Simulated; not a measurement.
# ZnS: rattled cells, part 2 of 2

Aim: for ZnS, compute energies and forces of randomly disturbed cells.

DFT PBE, scalar-relativistic, plane waves, PAW. The steps go on from the part before.

### Step 9. Changing settings: dispersion d4, occupations.method tetrahedron_uncorrected, chi_scale 0.1, width left out

input.yaml reads:

```yaml
crystal:
  lattice:
    - [3.4505996379, -0.1739187816, -0.06790706]
    - [-1.875917902, 3.6784589135, 0.1778386059]
    - [-0.111081802, 0.2717772541, 6.0757159916]
  atoms:
    - { symbol: Zn, position: [0.2850071727, 0.5489333191, -0.0561995903] }
    - { symbol: Zn, position: [0.6563117625, 0.3744575763, 0.5241951058] }
    - { symbol: S, position: [0.3289178826, 0.7802611842, 0.4181104797] }
    - { symbol: S, position: [0.7297631822, 0.2963479203, 0.8838940048] }
basis:
  ecutwfc: 420
kpoints:
  mp_grid: { grid: [12, 12, 6] }
hamiltonian:
  xc: pbe
  dispersion: d4
scf:
  occupations: { method: tetrahedron_uncorrected }
  initial_density: { chi_scale: 0.1 }
output:
  forces: true
  eigenvalues: true
  stress: true
```

The run is started by

```bash
$ dft run input.yaml --threads 2 --pin off --max-ram 5120MiB --backend cpu --events-out ev --progress --plain --runs-dir out
```

The log of the run (excerpt; [...] marks lines left out):

```text
Warning: RAYON_NUM_THREADS=2 ignored (pool sized by the plan → 2); use --threads N
[...]
Pseudopotentials: kind: paw
Pseudopotential: Zn, paw, valence charge 12, recommended cutoff 420 eV (normal), Zn.paw
Pseudopotential: S, paw, valence charge 6, recommended cutoff 420 eV (normal), S.paw
Functional definition: PBE
[...]
Crystal: 4 atoms, lattice volume = 74.980 Å³
Basis set: ecut = 420 eV, 1461 PW (Γ), exchange–correlation on 48×60×90 points (8 copies of the dense FFT grid, shifted against one another)
Bands: 22, of which v1, the nominal top of the filled ones, is band 18 counted from 1 (17 counted from 0)
Symmetry: 1 space group operations
Space group: P1 (ITA 1), of the structure as read, at distance tolerance 4.2e-5 Å
k-points: 436 of 864 (time reversal used)
[...]
SCF iter   1: F=—  HF=-8442.816375 eV  |F-HF|=—  |Δ(HF+E_count)|=         —  Δρ=4.31e-2  dr2=1.67e0  ethr=3.10e-3  ⟨swp⟩=6.1  Hψ=51270  notcnv=0
[...]
SCF iter  10: F=-8442.275439 eV  HF=-8442.275439 eV  |F-HF|=1.34e-8  |Δ(HF+E_count)|=   2.99e-7  Δρ=4.92e-6  dr2=2.82e-8  ethr=2.78e-10  ⟨swp⟩=3.0  Hψ=46588  notcnv=0
[...]
SCF converged after 10 iterations
Free energy (F): -8442.275439 eV
[...]
E sigma→0 (E₀):  -8442.275439 eV
Fermi energy:    7.251447 eV
[...]
--- Forces (eV/Å), atoms counted from 1 ---
  atom   1  Zn    13.47754197     8.48801255     4.09115280
  atom   2  Zn    -1.21649866     0.04594671    -1.24520707
  atom   3  S      1.41941007    -0.13917776    -1.28421738
  atom   4  S    -13.68044163    -8.39478979    -1.56172979
[...]
--- Stress (GPa, compression-positive) ---
       50.963765      30.681448       9.293604
       30.681448       9.802047       3.205856
        9.293604       3.205857      10.754578
  P = ⅓ Tr σ = 23.8401 GPa (238.401 kbar)
--- Band table (eV; the first three rows and the last of 436) ---
[... band rows left out ...]
[...]
```

It took 52 s on 2 threads of Intel Xeon Platinum 8259CL at 2.50GHz (Skylake/Cascade Lake), shared host; peak memory 0.83 GiB.

| run | ending | energy change | pressure (GPa) | gap (eV) | force (eV/Å) | cycles | time |
| --- | --- | --- | --- | --- | --- | --- | --- |
| step 8 | converged | 0 | 26.7 | 0.94 | 16.45 | 7 | 42 s |
| variant | converged | -322.7 meV/atom (σ→0) (offset of the dispersion model) | 23.8 | 0.94 | 16.44 | 10 | 52 s |

Changing the dispersion term, smearing and start moves the energy by -322.7 meV/atom (σ→0 values), and the pressure goes from 26.7 to 23.8 GPa. Cost: 10 SCF cycles against 7.

### Step 10. Point rms move = 0.371 Å

input.yaml reads:

```yaml
crystal:
  lattice:
    - [3.8737328873, -0.0265606299, 0.02479224]
    - [-1.9598686238, 3.2005643326, 0.0795071381]
    - [0.0405549393, 0.1735914234, 6.1566657345]
  atoms:
    - { symbol: Zn, position: [0.3249777731, 0.6941560802, -0.017334291] }
    - { symbol: Zn, position: [0.5478847475, 0.2383324076, 0.5701885966] }
    - { symbol: S, position: [0.3913676102, 0.6973430705, 0.3432139962] }
    - { symbol: S, position: [0.7357698693, 0.3701684417, 0.8739316982] }
basis:
  ecutwfc: 420
kpoints:
  mp_grid: { grid: [12, 12, 6] }
hamiltonian:
  xc: pbe
scf:
  occupations: { method: gaussian, width: 0.05 }
output:
  forces: true
  stress: true
  eigenvalues: true
```

The run is started by

```bash
$ dft run input.yaml --threads 2 --pin off --max-ram 5120MiB --backend cpu --events-out ev --progress --plain --runs-dir out
```

The log of the run (excerpt; [...] marks lines left out):

```text
Warning: RAYON_NUM_THREADS=2 ignored (pool sized by the plan → 2); use --threads N
[...]
[... 4 set-up lines as earlier in the session ...]
[...]
Crystal: 4 atoms, lattice volume = 75.945 Å³
Basis set: ecut = 420 eV, 1485 PW (Γ), exchange–correlation on 54×54×90 points (8 copies of the dense FFT grid, shifted against one another)
Bands: 22, of which v1, the nominal top of the filled ones, is band 18 counted from 1 (17 counted from 0)
[... 2 set-up lines as earlier in the session ...]
k-points: 436 of 864 (time reversal used)
[...]
SCF iter   1: F=—  HF=-8443.626617 eV  |F-HF|=—  |Δ(HF+E_count)|=         —  Δρ=1.21e-3  dr2=1.02e-3  ethr=1.77e-3  ⟨swp⟩=6.3  Hψ=49829  notcnv=0
[...]
SCF iter   8: F=-8443.625884 eV  HF=-8443.625884 eV  |F-HF|=1.38e-9  |Δ(HF+E_count)|=   3.39e-8  Δρ=3.17e-6  dr2=8.91e-9  ethr=2.72e-10  ⟨swp⟩=4.0  Hψ=33774  notcnv=0
[...]
SCF converged after 8 iterations
Free energy (F): -8443.625884 eV
[...]
E sigma→0 (E₀):  -8443.625884 eV
Fermi energy:    7.578049 eV
[...]
--- Forces (eV/Å), atoms counted from 1 ---
  atom   1  Zn     2.10245346     0.39094517     1.41795878
  atom   2  Zn    -0.58628107    -0.18663276    -5.40454561
  atom   3  S      0.10846222    -0.49518515     2.01828604
  atom   4  S     -1.62463142     0.29087335     1.96830786
[...]
--- Stress (GPa, compression-positive) ---
        6.920131       6.478620       5.429258
        6.478620       9.072147       2.523342
        5.429258       2.523342      16.542964
  P = ⅓ Tr σ = 10.8451 GPa (108.451 kbar)
--- Band table (eV; the first three rows and the last of 436) ---
[... band rows left out ...]
[...]
```

Run time: 47 s. Hardware: 2 threads of Intel Xeon Platinum 8259CL at 2.50GHz (Skylake/Cascade Lake), shared host; peak memory 0.83 GiB.

### Step 11. rms move = 0.056 Å

input.yaml reads:

```yaml
crystal:
  lattice:
    - [3.9253706915, -0.0684548382, -0.069116228]
    - [-2.0219689747, 3.4067250516, 0.0127179529]
    - [-0.113059749, -0.0412527774, 6.1558303209]
  atoms:
    - { symbol: Zn, position: [0.3182442435, 0.6592590589, -0.003695981] }
    - { symbol: Zn, position: [0.6692876943, 0.3329998397, 0.4966704173] }
    - { symbol: S, position: [0.3566644937, 0.681141196, 0.3857926809] }
    - { symbol: S, position: [0.6558035684, 0.3265999053, 0.8912328828] }
basis:
  ecutwfc: 420
kpoints:
  mp_grid: { grid: [12, 12, 6] }
hamiltonian:
  xc: pbe
scf:
  occupations: { method: gaussian, width: 0.05 }
output:
  forces: true
  stress: true
  eigenvalues: true
```

The run is started by

```bash
$ dft run input.yaml --threads 2 --pin off --max-ram 5120MiB --backend cpu --events-out ev --progress --plain --runs-dir out
```

The log of the run (excerpt; [...] marks lines left out):

```text
[...]
SCF converged after 7 iterations
Free energy (F): -8445.358323 eV
[...]
E sigma→0 (E₀):  -8445.358323 eV
Fermi energy:    6.476868 eV
[...]
--- Forces (eV/Å), atoms counted from 1 ---
  atom   1  Zn     0.38396871     0.08545466     0.29238478
  atom   2  Zn     0.16651417     0.34584294     0.32258389
  atom   3  S     -0.19723313    -0.41921892    -0.12352965
  atom   4  S     -0.35324802    -0.01207900    -0.49142681
[...]
--- Stress (GPa, compression-positive) ---
       -1.780091       1.321028       1.493441
        1.321028       0.143747       0.749724
        1.493441       0.749724       0.598830
  P = ⅓ Tr σ = -0.3458 GPa (-3.458 kbar)
--- Band table (eV; the first three rows and the last of 436) ---
  k-point 0: bands = ["-7.5516", "-6.6193", "-0.8661", "-0.8485", "-0.8060", "-0.7712", "-0.7371", "-0.4162", "-0.4134", "-0.3357", "-0.3311", "-0.1356", "0.5334", "4.3429", "4.5351", "5.2515", "5.3596", "5.5093", "7.4444", "7.9658", "11.3271", "11.7445"]
[...]
```

Run time: 41 s. Hardware: 2 threads of Intel Xeon Platinum 8259CL at 2.50GHz (Skylake/Cascade Lake), shared host; peak memory 0.89 GiB.

### Step 12. The scan collected

All points in order; energies are free energies above the reference cell:

| rms move (Å) | ΔE (meV/atom) | largest force (eV/Å) | shortest distance (Å) | pressure (GPa) | gap on the mesh (eV) |
| --- | --- | --- | --- | --- | --- |
| 0.000 | 0.0 | 0.32 | 2.31 | 2.3 | 2.25 |
| 0.056 | 15.6 | 0.61 | 2.28 | -0.3 | 1.94 |
| 0.079 | 16.6 | 0.80 | 2.25 | 1.8 | 2.07 |
| 0.152 | 75.2 | 1.62 | 2.17 | 4.3 | 2.24 |
| 0.371 | 448.7 | 5.44 | 2.00 | 10.8 | 1.02 |
| 0.412 | 1109.0 | 16.45 | 1.71 | 26.7 | 0.94 |

### Step 13. Outcome

This closing draws on all 2 parts.

| quantity | value |
| --- | --- |
| costliest cell | 1109.0 meV/atom at an rms move of 0.412 Å |
| step 5, run with basis.precision f64, preconditioner ldos, eigensolver.kind davidson (against step 4) | 0.0 meV/atom |
| step 7, run with xc rpbe (against step 6) | converged; the pressure goes from 4.3 to 6.9 GPa; the gap on the mesh goes from 2.24 to 2.42 eV |
| step 9, run with dispersion d4, occupations.method tetrahedron_uncorrected, chi_scale 0.1, width left out (against step 8) | -322.7 meV/atom; the pressure goes from 26.7 to 23.8 GPa |

**Reading.** The cost runs from 15.6 to 1109.0 meV/atom. Energy over the square of the rms move lies between 2.7 and 6.5 eV/Å² per atom; a harmonic solid under isotropic random moves would keep it roughly constant, while strain and close contacts change it. The gap on the mesh stays between 0.94 and 2.25 eV. Where forces pass 15 eV/Å atoms stand far too close, the PAW spheres overlap strongly and those numbers are rough.
